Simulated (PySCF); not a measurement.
# A diatomic session: AgCl

Aim: find the lowest electronic state of AgCl, scan its bond at several levels of theory, and get bond length, wavenumber and dissociation energy from each curve.

Computed with PySCF 2.14.0. Level: Ag def2-TZVPP with ECP28, Cl def2-TZVPP, scalar-relativistic core potentials.

**The experiment to reproduce.**

From Huber and Herzberg, Constants of Diatomic Molecules, 1979, for the gas: bond length Re 2.28079 Å; harmonic wavenumber ωe 343.49 cm⁻¹.

The runs below are set against these values where they give the same quantity.

**1. Input**

The job is set up so:

| Item | Value |
| --- | --- |
| atoms | Ag, Cl |
| charge | 0 |
| basis | Ag def2-TZVPP with ECP28, Cl def2-TZVPP |
| Hamiltonian | scalar-relativistic core potentials |
| basis functions | 98 |
| electrons treated | 36 |
| masses in u | 106.9051, 34.9689 |
| levels | PBE0, PBE, r²SCAN, B3LYP, M06-L, BHandHLYP, MN15, ωB97M-V, HF, MP2, SCS-MP2, CCSD, CCSD(T) |
| grid | 80 radial by 434 angular points |
| occupations | held fixed by the projection of orbital angular momentum |
| dissociation limit | Ag + Cl, each in its ground configuration |
| starting distance in angstrom | 2.305 |
| values of 2S to try | 0, 2, 4 |

The run is started by

```
$ OMP_NUM_THREADS=2 python dia.py task.json out
```

The job searches for the state first and then visits each distance with every level. Its results follow level by level.

**2. Search for the lowest state**

At the starting distance of 2.305 Å the search finds these solutions (others can lie among them):

```
2Ms+1  unpaired          term  E (eV)  ⟨S²⟩  ⟨Lz²⟩  μ (D)
    1      none           ¹Σ⁺    0.00  0.00   0.00  -5.66
    3      σ ↑↑           ³Σ⁺    3.00  2.01   0.00  -0.66
    3  σ ↑, π ↑            ³Π    3.14  2.01   1.01   0.89
    1  σ ↓, π ↑  not assigned    3.23  1.01   1.01   1.06
    3  σ ↑, δ ↑            ³Δ    5.05  2.00   4.01  -3.29
    1  σ ↓, δ ↑  not assigned    5.18  1.00   4.00  -3.05
    3  σ ↑, π ↑            ³Π    6.43  2.01   1.02  -0.99
```

7 of 8 solutions are listed, lowest first.

A term symbol stands only where ⟨S²⟩ and ⟨Lz²⟩ are near those of a pure state. A positive dipole means Ag(−)Cl(+).

The most promising solutions are followed along the bond (rough minima from three points):

```
2Ms+1  unpaired  R at minimum (Å)  energy at minimum (eV)
    1      none              2.29                    0.00
    3      σ ↑↑     not bracketed                  ≤ 2.99
```

The search made 8 SCF attempts at the starting distance; with the short scans it took 17 s of wall time (2 threads of Arm Neoverse V2, shared host).

**3. First curve: PBE0**

State followed: ¹Σ⁺ (singlet), closed shell. The scan is laid around 2.293 Å.

Log of the SCF at 2.293 Å:

```text
******** <class 'pyscf.dft.uks_symm.SymAdaptedUKS'> ********
method = SymAdaptedUKS
initial guess = minao
damping factor = 0
level_shift factor = 0
DIIS = <class 'pyscf.scf.diis.CDIIS'>
diis_start_cycle = 1
diis_space = 10
diis_damp = 0
SCF conv_tol = 1e-09
SCF conv_tol_grad = None
SCF max_cycles = 60
direct_scf = False
max_memory 4200 MB (current use 710 MB)
number electrons alpha = 18  beta = 18
XC library pyscf.dft.libxc version 7.0.0
    S. Lehtola, C. Steigemann, M. J.T. Oliveira, and M. A.L. Marques.,  SoftwareX 7, 1–5 (2018)
XC functionals = PBE0
    C. Adamo and V. Barone.,  J. Chem. Phys. 110, 6158 (1999)
    M. Ernzerhof and G. E. Scuseria.,  J. Chem. Phys. 110, 5029 (1999)
small_rho_cutoff = 0
Overwritten attributes  get_occ get_k get_jk get_hcore get_j  of <class 'pyscf.dft.uks_symm.SymAdaptedUKS'>
<class 'pyscf.dft.uks_symm.SymAdaptedUKS'> does not have attributes  refdm
Set gradient conv threshold to 3.16228e-05
init E= -607.080720447556
cycle= 1 E= -607.077842552683  delta_E= 0.00288  |g|= 0.00216  |ddm|= 0.00738
cycle= 2 E= -607.077842318732  delta_E= 2.34e-07  |g|= 0.00264  |ddm|= 0.00357
cycle= 3 E= -607.077844757392  delta_E= -2.44e-06  |g|= 0.000255  |ddm|= 0.00165
cycle= 4 E= -607.077844777267  delta_E= -1.99e-08  |g|= 9.35e-05  |ddm|= 0.000207
cycle= 5 E= -607.077844780184  delta_E= -2.92e-09  |g|= 3.82e-05  |ddm|= 8.16e-05
cycle= 6 E= -607.0778447807  delta_E= -5.16e-10  |g|= 1.48e-05  |ddm|= 5.43e-05
Extra cycle  E= -607.077844780636  delta_E= 6.39e-11  |g|= 1.92e-05  |ddm|= 3.27e-05
converged SCF energy = -607.077844780636  <S^2> = 5.3290705e-14  2S+1 = 1
```

Points of the scan, energies from the lowest:

```
 R (Å)  E (eV)  μ (D)  Mulliken charge of Ag (e)  Mayer bond order  ⟨S²⟩  HOMO (eV)  LUMO (eV)
1.9720  0.8720  -4.60                       0.52              1.13  0.00      -7.63      -2.73
2.0637  0.3746  -4.88                       0.49              1.07  0.00      -7.63      -2.85
2.1554  0.1107  -5.17                       0.48              1.02  0.00      -7.61      -2.98
2.2242  0.0214  -5.39                       0.47              0.98  0.00      -7.58      -3.07
2.2930  0.0000  -5.62                       0.47              0.96  0.00      -7.53      -3.17
2.3618  0.0290  -5.86                       0.47              0.93  0.00      -7.48      -3.27
2.4535  0.1235  -6.18                       0.47              0.90  0.00      -7.39      -3.41
2.5682  0.2999  -6.58                       0.48              0.87  0.00      -7.28      -3.58
2.7057  0.5569  -7.06                       0.49              0.84  0.00      -7.15      -3.77
2.8892  0.9257  -7.67                       0.51              0.80  0.00      -6.98      -4.02
```

Constants from the curve: Re = 2.285 Å, ωe = 337 cm⁻¹, ωexe = 1.21 cm⁻¹, αe = 0.000619 cm⁻¹, Be = 0.1226 cm⁻¹, De = 3.10 eV, μ = -5.60 D.

Orbitals nearest the gap at 2.293 Å:

```
spin  orbital  ε (eV)  filled                          made of
both        σ  -11.13     yes             Ag d 73 %, Cl p 23 %
both        π  -10.63     yes                        Ag d 93 %
both        π  -10.63     yes                        Ag d 93 %
both        δ  -10.30     yes                       Ag d 100 %
both        δ  -10.30     yes                       Ag d 100 %
both        σ   -8.04     yes  Cl p 56 %, Ag d 22 %, Ag s 19 %
both        π   -7.53     yes                        Cl p 90 %
both        π   -7.53     yes                        Cl p 90 %
both        σ   -3.17      no  Ag s 71 %, Ag p 17 %, Cl p 10 %
both        π   -0.01      no                        Ag p 98 %
both        π   -0.01      no                        Ag p 98 %
```

Polarisability there: 51.4 bohr³ along the bond, 29.1 across it. Without diffuse functions these come out too small, above all across the bond.

**4. Orbitals, density and potential**

The fields below are evaluated on a grid from the run's orbitals.

Frontier orbitals at PBE0, with the share of their density that lies nearest to each atom:

```
orbital  energy (eV)             lies on
 HOMO-1        -7.53  Cl2 90 %; Ag1 10 %
   HOMO        -7.53  Cl2 90 %; Ag1 10 %
   LUMO        -3.17  Ag1 87 %; Cl2 13 %
```

ELF in a plane through or near 2 of the atoms.

Values, 10 rows by 14 columns:
```
0.00 0.00 0.00 0.00 0.01 0.01 0.01 0.01 0.01 0.02 0.01 0.00 0.00 0.00
0.00 0.00 0.01 0.02 0.06 0.08 0.07 0.06 0.14 0.24 0.18 0.05 0.01 0.00
0.00 0.00 0.02 0.05 0.11 0.13 0.11 0.15 0.44 0.60 0.49 0.20 0.05 0.00
0.00 0.00 0.03 0.11 0.30 0.33 0.15 0.28 0.79 0.87 0.80 0.47 0.14 0.01
0.00 0.00 0.04 0.21 0.77 0.73 0.32 0.39 0.56 0.22 0.83 0.62 0.23 0.02
0.00 0.00 0.04 0.24 0.77 0.19 0.40 0.41 0.16 0.66 0.73 0.64 0.25 0.02
0.00 0.00 0.04 0.15 0.55 0.63 0.21 0.34 0.83 0.74 0.86 0.56 0.19 0.02
0.00 0.00 0.02 0.07 0.18 0.19 0.12 0.21 0.66 0.78 0.68 0.33 0.09 0.00
0.00 0.00 0.01 0.04 0.09 0.11 0.10 0.12 0.33 0.48 0.38 0.14 0.03 0.00
0.00 0.00 0.00 0.01 0.03 0.04 0.03 0.02 0.05 0.09 0.06 0.01 0.00 0.00
```
The map spans 7.5 Å across and 5.2 Å up, centred on the molecule. Atoms in the plane (x, y in Å): Ag1 (-1.1, 0.0), Cl2 (1.1, 0.0).

log10 of the density (e/Å³) in the same plane.

Ten even steps from ' ' (-4.0) to '@' (2.1):
```
            ................................            
        ......::::::::::::::::::::::::::::::....        
      ....::::::--------------------------::::::..      
    ....::::------====----------========----::::::..    
    ..::::------==========================------::..    
  ....::----====++++++++========++++++++====----::::..  
  ..::::--====++******++++++++++++******++++====--::..  
  ..::--====++**######****++++************++====--::::..
  ..::--====++##%%%%%%##**********##%%##**++++==----::..
  ..::--==++**##%%####%%##******##@@@@##****++==----::..
  ..::--==++**##%%####%%##******##@@@@##****++==----::..
  ..::--====++##%%%%%%##**********##%%##**++++==----::..
  ..::--====++**######****++++************++====--::::..
  ..::::--====++******++++++++++++******++++====--::..  
  ....::----====++++++++========++++++++====----::::..  
    ..::::------==========================------::..    
    ....::::------====----------========----::::::..    
      ....::::::--------------------------::::::..      
        ......::::::::::::::::::::::::::::::....        
            ................................            
```
The map spans 7.5 Å across and 5.2 Å up, centred on the molecule. Atoms in the plane (x, y in Å): Ag1 (-1.1, 0.0), Cl2 (1.1, 0.0).

On the surface of density 0.002 e/bohr³ the electrostatic potential runs, from the 1st to the 99th percentile, from -1.46 V near Cl2 to 3.52 V near Ag1.

Core electrons inside the core potentials are missing from the density.

**5. Excited determinants**

State 2: ³Σ⁺ (triplet), unpaired electrons σ ↑↑, an excited solution.

The SCF at the reference distance, 2.293 Å, printed:

```text
[... 13 set-up lines left out, the same as in an earlier log ...]
max_memory 4200 MB (current use 778 MB)
number electrons alpha = 19  beta = 17
[... 7 set-up lines left out, the same as in an earlier log ...]
init E= -606.969901498317
cycle= 1 E= -606.967373886513  delta_E= 0.00253  |g|= 0.00203  |ddm|= 0.00874
cycle= 2 E= -606.967373115882  delta_E= 7.71e-07  |g|= 0.00273  |ddm|= 0.0038
cycle= 3 E= -606.967375589008  delta_E= -2.47e-06  |g|= 0.000886  |ddm|= 0.00224
cycle= 4 E= -606.967375852678  delta_E= -2.64e-07  |g|= 0.000266  |ddm|= 0.000619
cycle= 5 E= -606.967375915023  delta_E= -6.23e-08  |g|= 0.000179  |ddm|= 0.000551
cycle= 6 E= -606.967375934702  delta_E= -1.97e-08  |g|= 3.46e-05  |ddm|= 0.000368
cycle= 7 E= -606.967375935329  delta_E= -6.27e-10  |g|= 6.29e-06  |ddm|= 6.24e-05
Extra cycle  E= -606.967375935319  delta_E= 1.06e-11  |g|= 7.97e-06  |ddm|= 1.07e-05
converged SCF energy = -606.967375935319  <S^2> = 2.0049577  2S+1 = 3.0033033
```

Re = 2.395 Å, ωe = 211.6 cm⁻¹, ωexe = 5.10 cm⁻¹, αe = 0.00182 cm⁻¹, Be = 0.1115 cm⁻¹, μ = -0.77 D. Its minimum lies 2.98 eV above that of the lowest state.

Energy (eV) from the lowest point of the lowest state:

```
R (Å)  lowest  state 2
1.972   0.872    4.056
2.064   0.375    3.513
2.155   0.111    3.203
2.224   0.021    3.074
2.293   0.000    3.006
2.362   0.029    2.979
2.454   0.124    2.983
2.568   0.300    3.018
2.706   0.557    3.068
2.889   0.926    3.115
```

**6. PBE**

The SCF at the reference distance, 2.293 Å, printed:

```text
[... 17 set-up lines left out, the same as in an earlier log ...]
XC functionals = PBE
    J. P. Perdew, K. Burke, and M. Ernzerhof.,  Phys. Rev. Lett. 77, 3865 (1996)
    J. P. Perdew, K. Burke, and M. Ernzerhof.,  Phys. Rev. Lett. 78, 1396 (1997)
    J. P. Perdew, K. Burke, and M. Ernzerhof.,  Phys. Rev. Lett. 77, 3865 (1996)
    J. P. Perdew, K. Burke, and M. Ernzerhof.,  Phys. Rev. Lett. 78, 1396 (1997)
[... 2 set-up lines left out, the same as in an earlier log ...]
init E= -607.055325178484
cycle= 1 E= -607.055463618629  delta_E= -0.000138  |g|= 0.0775  |ddm|= 0.212
cycle= 2 E= -607.047367779084  delta_E= 0.0081  |g|= 0.151  |ddm|= 0.251
cycle= 3 E= -607.058409379237  delta_E= -0.011  |g|= 0.0175  |ddm|= 0.168
cycle= 4 E= -607.058469952773  delta_E= -6.06e-05  |g|= 0.0062  |ddm|= 0.018
cycle= 5 E= -607.058501122595  delta_E= -3.12e-05  |g|= 0.00102  |ddm|= 0.0114
cycle= 6 E= -607.058501597476  delta_E= -4.75e-07  |g|= 0.000188  |ddm|= 0.000943
cycle= 7 E= -607.058501612624  delta_E= -1.51e-08  |g|= 2.86e-05  |ddm|= 0.000159
cycle= 8 E= -607.058501613017  delta_E= -3.93e-10  |g|= 1.33e-05  |ddm|= 3.5e-05
Extra cycle  E= -607.058501612941  delta_E= 7.62e-11  |g|= 1.96e-05  |ddm|= 2.07e-05
converged SCF energy = -607.058501612941  <S^2> = 4.2632564e-14  2S+1 = 1
```

Re = 2.281 Å, ωe = 330 cm⁻¹, ωexe = 1.30 cm⁻¹, αe = 0.000663 cm⁻¹, Be = 0.1230 cm⁻¹, De = 3.18 eV, μ = -4.85 D. 19 s of CPU time for 12 points, integrals apart.

**7. r²SCAN**

The SCF at the reference distance, 2.293 Å, printed:

```text
[... 17 set-up lines left out, the same as in an earlier log ...]
XC functionals = R2SCAN
    J. W. Furness, A. D. Kaplan, J. Ning, J. P. Perdew, and J. Sun.,  J. Phys. Chem. Lett. 11, 8208-8215 (2020)
    J. W. Furness, A. D. Kaplan, J. Ning, J. P. Perdew, and J. Sun.,  J. Phys. Chem. Lett. 11, 9248-9248 (2020)
    J. W. Furness, A. D. Kaplan, J. Ning, J. P. Perdew, and J. Sun.,  J. Phys. Chem. Lett. 11, 8208-8215 (2020)
    J. W. Furness, A. D. Kaplan, J. Ning, J. P. Perdew, and J. Sun.,  J. Phys. Chem. Lett. 11, 9248-9248 (2020)
[... 2 set-up lines left out, the same as in an earlier log ...]
init E= -607.250718627456
cycle= 1 E= -607.251311206046  delta_E= -0.000593  |g|= 0.0239  |ddm|= 0.117
cycle= 2 E= -607.250195963225  delta_E= 0.00112  |g|= 0.0509  |ddm|= 0.0923
cycle= 3 E= -607.251666287862  delta_E= -0.00147  |g|= 0.00242  |ddm|= 0.0597
cycle= 4 E= -607.251668826751  delta_E= -2.54e-06  |g|= 0.00169  |ddm|= 0.00425
cycle= 5 E= -607.25166976904  delta_E= -9.42e-07  |g|= 0.000129  |ddm|= 0.00119
cycle= 6 E= -607.251669772246  delta_E= -3.21e-09  |g|= 6.76e-05  |ddm|= 0.000132
cycle= 7 E= -607.251669774218  delta_E= -1.97e-09  |g|= 1.16e-05  |ddm|= 6.57e-05
cycle= 8 E= -607.251669774267  delta_E= -4.91e-11  |g|= 2.53e-06  |ddm|= 1.15e-05
Extra cycle  E= -607.251669774266  delta_E= 7.96e-13  |g|= 3.82e-06  |ddm|= 3.98e-06
converged SCF energy = -607.251669774266  <S^2> = 4.6185278e-14  2S+1 = 1
```

Re = 2.272 Å, ωe = 340 cm⁻¹, ωexe = 1.26 cm⁻¹, αe = 0.000635 cm⁻¹, Be = 0.1240 cm⁻¹, De = 3.21 eV, μ = -5.28 D. 28 s of CPU time for 12 points, integrals apart.

**8. B3LYP (global hybrid GGA)**

Log of the SCF at 2.293 Å:

```text
[... 13 set-up lines left out, the same as in an earlier log ...]
max_memory 4200 MB (current use 779 MB)
[... 3 set-up lines left out, the same as in an earlier log ...]
XC functionals = B3LYP
    P. J. Stephens, F. J. Devlin, C. F. Chabalowski, and M. J. Frisch.,  J. Phys. Chem. 98, 11623 (1994)
[... 2 set-up lines left out, the same as in an earlier log ...]
init E= -607.302637123769
cycle= 1 E= -607.303669974162  delta_E= -0.00103  |g|= 0.0192  |ddm|= 0.0853
cycle= 2 E= -607.30357035785  delta_E= 9.96e-05  |g|= 0.027  |ddm|= 0.0278
cycle= 3 E= -607.303795266675  delta_E= -0.000225  |g|= 0.00154  |ddm|= 0.016
cycle= 4 E= -607.303795691173  delta_E= -4.24e-07  |g|= 0.000542  |ddm|= 0.00138
cycle= 5 E= -607.303795772951  delta_E= -8.18e-08  |g|= 0.000199  |ddm|= 0.000485
cycle= 6 E= -607.303795788711  delta_E= -1.58e-08  |g|= 8.86e-05  |ddm|= 0.000343
cycle= 7 E= -607.303795793355  delta_E= -4.64e-09  |g|= 1.62e-05  |ddm|= 9.26e-05
cycle= 8 E= -607.303795793461  delta_E= -1.06e-10  |g|= 5.12e-06  |ddm|= 2.05e-05
Extra cycle  E= -607.30379579346  delta_E= 9.09e-13  |g|= 5.38e-06  |ddm|= 7.95e-06
converged SCF energy = -607.30379579346  <S^2> = 4.6185278e-14  2S+1 = 1
```

Re = 2.306 Å, ωe = 326 cm⁻¹, ωexe = 1.22 cm⁻¹, αe = 0.000623 cm⁻¹, Be = 0.1203 cm⁻¹, De = 2.93 eV, μ = -5.37 D. 32 s of CPU time for 12 points, integrals apart.

**9. M06-L (meta-GGA)**

Output of the SCF at 2.293 Å:

```text
[... 17 set-up lines left out, the same as in an earlier log ...]
XC functionals = M06L
    Y. Zhao and D. G. Truhlar.,  J. Chem. Phys. 125, 194101 (2006)
    Y. Zhao and D. G. Truhlar.,  J. Chem. Phys. 125, 194101 (2006)
    Y. Zhao and D. G. Truhlar.,  Theor. Chem. Acc. 120, 215 (2008)
[... 2 set-up lines left out, the same as in an earlier log ...]
init E= -607.330281706517
cycle= 1 E= -607.333427303823  delta_E= -0.00315  |g|= 0.0524  |ddm|= 0.135
cycle= 2 E= -607.332220494926  delta_E= 0.00121  |g|= 0.0859  |ddm|= 0.0755
cycle= 3 E= -607.334171641446  delta_E= -0.00195  |g|= 0.00465  |ddm|= 0.0448
cycle= 4 E= -607.334179678001  delta_E= -8.04e-06  |g|= 0.00286  |ddm|= 0.00961
cycle= 5 E= -607.334184549475  delta_E= -4.87e-06  |g|= 0.000881  |ddm|= 0.00465
cycle= 6 E= -607.334184803333  delta_E= -2.54e-07  |g|= 0.000353  |ddm|= 0.000773
cycle= 7 E= -607.334184840714  delta_E= -3.74e-08  |g|= 3.1e-05  |ddm|= 0.000282
cycle= 8 E= -607.334184841373  delta_E= -6.6e-10  |g|= 4.38e-06  |ddm|= 5.18e-05
Extra cycle  E= -607.334184841354  delta_E= 1.94e-11  |g|= 7.2e-06  |ddm|= 1.61e-05
converged SCF energy = -607.334184841354  <S^2> = 4.9737992e-14  2S+1 = 1
```

Re = 2.297 Å, ωe = 328 cm⁻¹, ωexe = 1.16 cm⁻¹, αe = 0.000610 cm⁻¹, Be = 0.1212 cm⁻¹, De = 3.33 eV, μ = -5.63 D. 29 s of CPU time for 12 points, integrals apart.

**10. BHandHLYP**

Log of the SCF at 2.293 Å:

```text
[... 13 set-up lines left out, the same as in an earlier log ...]
max_memory 4200 MB (current use 780 MB)
[... 3 set-up lines left out, the same as in an earlier log ...]
XC functionals = BHANDHLYP
    A. D. Becke.,  J. Chem. Phys. 98, 1372 (1993)
    Defined through Gaussian implementation.
[... 2 set-up lines left out, the same as in an earlier log ...]
init E= -607.13875910655
cycle= 1 E= -607.140006645099  delta_E= -0.00125  |g|= 0.0327  |ddm|= 0.095
cycle= 2 E= -607.140039965949  delta_E= -3.33e-05  |g|= 0.0314  |ddm|= 0.0389
cycle= 3 E= -607.140304914543  delta_E= -0.000265  |g|= 0.00305  |ddm|= 0.0174
cycle= 4 E= -607.140309489725  delta_E= -4.58e-06  |g|= 0.00117  |ddm|= 0.00422
cycle= 5 E= -607.140310998206  delta_E= -1.51e-06  |g|= 0.00023  |ddm|= 0.00231
cycle= 6 E= -607.140311117722  delta_E= -1.2e-07  |g|= 0.000141  |ddm|= 0.000769
cycle= 7 E= -607.140311135753  delta_E= -1.8e-08  |g|= 2.29e-05  |ddm|= 0.000282
cycle= 8 E= -607.140311136597  delta_E= -8.44e-10  |g|= 7.27e-06  |ddm|= 6.52e-05
Extra cycle  E= -607.140311136644  delta_E= -4.73e-11  |g|= 5.1e-06  |ddm|= 1.44e-05
converged SCF energy = -607.140311136644  <S^2> = 4.6185278e-14  2S+1 = 1
```

Re = 2.314 Å, ωe = 331 cm⁻¹, ωexe = 1.14 cm⁻¹, αe = 0.000582 cm⁻¹, Be = 0.1195 cm⁻¹, De = 2.87 eV, μ = -6.17 D. 22 s of CPU time for 12 points, integrals apart.

**11. MN15**

Output of the SCF at 2.293 Å:

```text
[... 17 set-up lines left out, the same as in an earlier log ...]
XC functionals = MN15
    H. S. Yu, X. He, S. L. Li, and D. G. Truhlar.,  Chem. Sci. 7, 5032-5051 (2016)
    H. S. Yu, X. He, S. L. Li, and D. G. Truhlar.,  Chem. Sci. 7, 5032-5051 (2016)
[... 2 set-up lines left out, the same as in an earlier log ...]
init E= -606.819040609401
cycle= 1 E= -606.835999660385  delta_E= -0.017  |g|= 0.175  |ddm|= 0.228
cycle= 2 E= -606.828612902644  delta_E= 0.00739  |g|= 0.239  |ddm|= 0.216
cycle= 3 E= -606.843506797836  delta_E= -0.0149  |g|= 0.00628  |ddm|= 0.136
cycle= 4 E= -606.8435251991  delta_E= -1.84e-05  |g|= 0.00302  |ddm|= 0.00928
cycle= 5 E= -606.843528801614  delta_E= -3.6e-06  |g|= 0.000447  |ddm|= 0.00286
cycle= 6 E= -606.843528848934  delta_E= -4.73e-08  |g|= 0.000134  |ddm|= 0.000455
cycle= 7 E= -606.843528856277  delta_E= -7.34e-09  |g|= 2.98e-05  |ddm|= 0.00012
cycle= 8 E= -606.843528856592  delta_E= -3.15e-10  |g|= 8.91e-06  |ddm|= 2.33e-05
Extra cycle  E= -606.843528856602  delta_E= -1e-11  |g|= 8.67e-06  |ddm|= 1.6e-05
converged SCF energy = -606.843528856602  <S^2> = 4.9737992e-14  2S+1 = 1
```

Re = 2.270 Å, ωe = 346 cm⁻¹, ωexe = 1.22 cm⁻¹, αe = 0.000619 cm⁻¹, Be = 0.1241 cm⁻¹, De = 3.17 eV, μ = -5.57 D.

**12. ωB97M-V**

Output of the SCF at 2.293 Å:

```text
[... 17 set-up lines left out, the same as in an earlier log ...]
XC functionals = WB97M_V
    N. Mardirossian and M. Head-Gordon.,  J. Chem. Phys. 144, 214110 (2016)
** Following is NLC and NLC Grids **
NLC functional = WB97M_V
[... 2 set-up lines left out, the same as in an earlier log ...]
init E= -607.145601344079
cycle= 1 E= -607.147138673135  delta_E= -0.00154  |g|= 0.0131  |ddm|= 0.0927
cycle= 2 E= -607.14724087972  delta_E= -0.000102  |g|= 0.0113  |ddm|= 0.0237
cycle= 3 E= -607.147283314869  delta_E= -4.24e-05  |g|= 0.00233  |ddm|= 0.00677
cycle= 4 E= -607.147296317594  delta_E= -1.3e-05  |g|= 0.000959  |ddm|= 0.00747
cycle= 5 E= -607.147298364736  delta_E= -2.05e-06  |g|= 0.000434  |ddm|= 0.00232
cycle= 6 E= -607.147298983826  delta_E= -6.19e-07  |g|= 0.000155  |ddm|= 0.00173
cycle= 7 E= -607.147299051565  delta_E= -6.77e-08  |g|= 5.4e-05  |ddm|= 0.000574
cycle= 8 E= -607.147299059043  delta_E= -7.48e-09  |g|= 1.67e-05  |ddm|= 0.000197
cycle= 9 E= -607.147299059547  delta_E= -5.04e-10  |g|= 6.97e-06  |ddm|= 4.91e-05
Extra cycle  E= -607.147299059591  delta_E= -4.34e-11  |g|= 4.79e-06  |ddm|= 1.04e-05
converged SCF energy = -607.147299059591  <S^2> = 4.9737992e-14  2S+1 = 1
```

Re = 2.297 Å, ωe = 338 cm⁻¹, ωexe = 1.11 cm⁻¹, αe = 0.000580 cm⁻¹, Be = 0.1213 cm⁻¹, De = 3.36 eV, μ = -5.96 D. 91 s of CPU time for 12 points, integrals apart.

**13. RHF**

The SCF at the reference distance, 2.293 Å, printed:

```text
******** <class 'pyscf.scf.hf_symm.SymAdaptedRHF'> ********
method = SymAdaptedRHF
[... 11 set-up lines left out, the same as in an earlier log ...]
max_memory 4200 MB (current use 894 MB)
Overwritten attributes  get_occ get_k get_jk get_hcore get_j  of <class 'pyscf.scf.hf_symm.SymAdaptedRHF'>
<class 'pyscf.scf.hf_symm.SymAdaptedRHF'> does not have attributes  refdm
[... 1 set-up line left out, the same as in an earlier log ...]
init E= -605.65517914974
cycle= 1 E= -605.670739565295  delta_E= -0.0156  |g|= 0.0837  |ddm|= 0.308
cycle= 2 E= -605.672148318918  delta_E= -0.00141  |g|= 0.0402  |ddm|= 0.121
cycle= 3 E= -605.672534049936  delta_E= -0.000386  |g|= 0.0154  |ddm|= 0.0318
cycle= 4 E= -605.672679667631  delta_E= -0.000146  |g|= 0.00433  |ddm|= 0.0329
cycle= 5 E= -605.672710948748  delta_E= -3.13e-05  |g|= 0.00163  |ddm|= 0.0163
cycle= 6 E= -605.672714434765  delta_E= -3.49e-06  |g|= 0.000508  |ddm|= 0.00567
cycle= 7 E= -605.672714766093  delta_E= -3.31e-07  |g|= 0.000153  |ddm|= 0.00188
cycle= 8 E= -605.672714788058  delta_E= -2.2e-08  |g|= 4.85e-05  |ddm|= 0.000448
cycle= 9 E= -605.672714790055  delta_E= -2e-09  |g|= 1.06e-05  |ddm|= 0.000153
cycle= 10 E= -605.672714790126  delta_E= -7.03e-11  |g|= 3.58e-06  |ddm|= 2.11e-05
Extra cycle  E= -605.672714790131  delta_E= -5.46e-12  |g|= 1.87e-06  |ddm|= 5.35e-06
converged SCF energy = -605.672714790131
```

Re = 2.379 Å, ωe = 310 cm⁻¹, ωexe = 1.07 cm⁻¹, αe = 0.000556 cm⁻¹, Be = 0.1131 cm⁻¹, De = 2.19 eV, μ = -7.42 D. 7.9 s of CPU time for 12 points, integrals apart.

(Part 1 of 2 ends here.)
